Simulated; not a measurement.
**SiRu(100) (Pm-3m bulk, slab 12 Å thick): what a tunnelling microscope would see**

Computed with an electronic-structure code (DFT PBE, scalar-relativistic, plane waves, PAW, unless a step's input says otherwise).

## Step 1: The starting structure

The structure is tetragonal, space group P4/mmm (No. 123). Conventional cell: a = 2.916 Å, b = 2.916 Å, c = 28.664 Å, α = 90.00°, β = 90.00°, γ = 90.00°. Si (site symmetry 4mm) has 4 Ru at 2.53 Å as nearest neighbours. Ru (site symmetry 4mm) is surrounded by 8 Si at 2.53 Å. Around Si (site symmetry 4mm) lie 8 Ru at 2.53 Å. Si (site symmetry 4/mmm) is surrounded by 8 Ru at 2.53 Å.

As a file:

```xyz
9
Lattice="2.9161 0.0000 0.0000 0.0000 2.9161 0.0000 0.0000 0.0000 28.6645" Properties=species:S:1:pos:R:3 pbc="T T T"
Si    1.4581    1.4581    8.5000
Ru    0.0000    0.0000    9.9581
Si    1.4581    1.4581   11.4161
Ru    0.0000    0.0000   12.8742
Si    1.4581    1.4581   14.3322
Ru    0.0000    0.0000   15.7903
Si    1.4581    1.4581   17.2484
Ru    0.0000    0.0000   18.7064
Si    1.4581    1.4581   20.1645
```

Slab cut from the bulk at the bulk's listed lattice constants, lower half held.

## Step 2: Relaxing the atoms

Input file input.yaml:

```yaml
crystal:
  lattice:
    - [2.91612407, 0.0, 0.0]
    - [0.0, 2.91612407, 0.0]
    - [0.0, 0.0, 28.6644964268]
  atoms:
    - { symbol: Si, position: [0.5, 0.5, 0.2965340773] }
    - { symbol: Ru, position: [0.0, 0.0, 0.3474005632] }
    - { symbol: Si, position: [0.5, 0.5, 0.3982670387] }
    - { symbol: Ru, position: [0.0, 0.0, 0.4491335245] }
    - { symbol: Si, position: [0.5, 0.5, 0.5] }
    - { symbol: Ru, position: [0.0, 0.0, 0.5508664755] }
    - { symbol: Si, position: [0.5, 0.5, 0.6017329613] }
    - { symbol: Ru, position: [0.0, 0.0, 0.6525994368] }
    - { symbol: Si, position: [0.5, 0.5, 0.7034659227] }
basis:
  ecutwfc: 420
  fft_grid_basis: typed
kpoints:
  mp_grid: { grid: [9, 9, 1] }
hamiltonian:
  xc: pbe
scf:
  occupations: { method: gaussian, width: 0.1 }
output:
  forces: true
  eigenvalues: true
efield:
  axis: 3
  dipole_correction: true
  ramp_width: 0.04
relax:
  adjacent_minimum: "off"
  f_tol: 0.04
  max_steps: 40
  constraints: [{ sites: [0, 1, 2, 3] }]
```

Command:

```bash
> dft run input.yaml --threads 1 --pin off --max-ram 2211MiB --backend cpu --events-out ev --progress --plain --runs-dir out
```

Q: Estimate wall time and peak memory on 1 thread of Arm Neoverse V2, shared host.

About 2.4 min, with a peak of 0.47 GiB.
